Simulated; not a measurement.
MoPd: the effect of functional

The system is MoPd.

```
Pd Mo
1.0
     2.83066    0.00000    0.00000
    -1.41533    2.45143    0.00000
     0.00000    0.00000    4.62646
Pd Mo
1 1
Direct
  0.33333 0.66667 0.00000
  0.66667 0.33333 0.50000
```

The cell comes from a database or a generator and needn't be the stable form of this composition.

The cell isn't the ideal one: volume scaled by 1.04.

Alike in all runs:

| Property | Result |
| --- | --- |
| Program | unnamed code |
| Task | single point |
| Potentials or basis | all-electron LAPW, scalar-relativistic |
| Cutoff | 250 eV (chosen from the basis error) |
| Basis error allowed | 0.001 eV/atom |
| k mesh | 11 × 11 × 6 |
| Occupations | fermi-dirac, width 0.05 eV |
| Spin | no spin polarisation |

```csv
functional,pressure (GPa)
LDA,?
PBEsol,-17.6
r2SCAN,-13.8
```

Q: What does the run with functional LDA give?

A: Pressure -22.3 GPa.

Wall-clock times with 2 atoms in the input: PBEsol single point, 52 s; LDA single point, 58 s; r2SCAN single point, 59 s. They ran on one thread of Intel Xeon at 2.7 GHz. Each time covers all that its run computed. The hosts were shared, and the program was a development build.
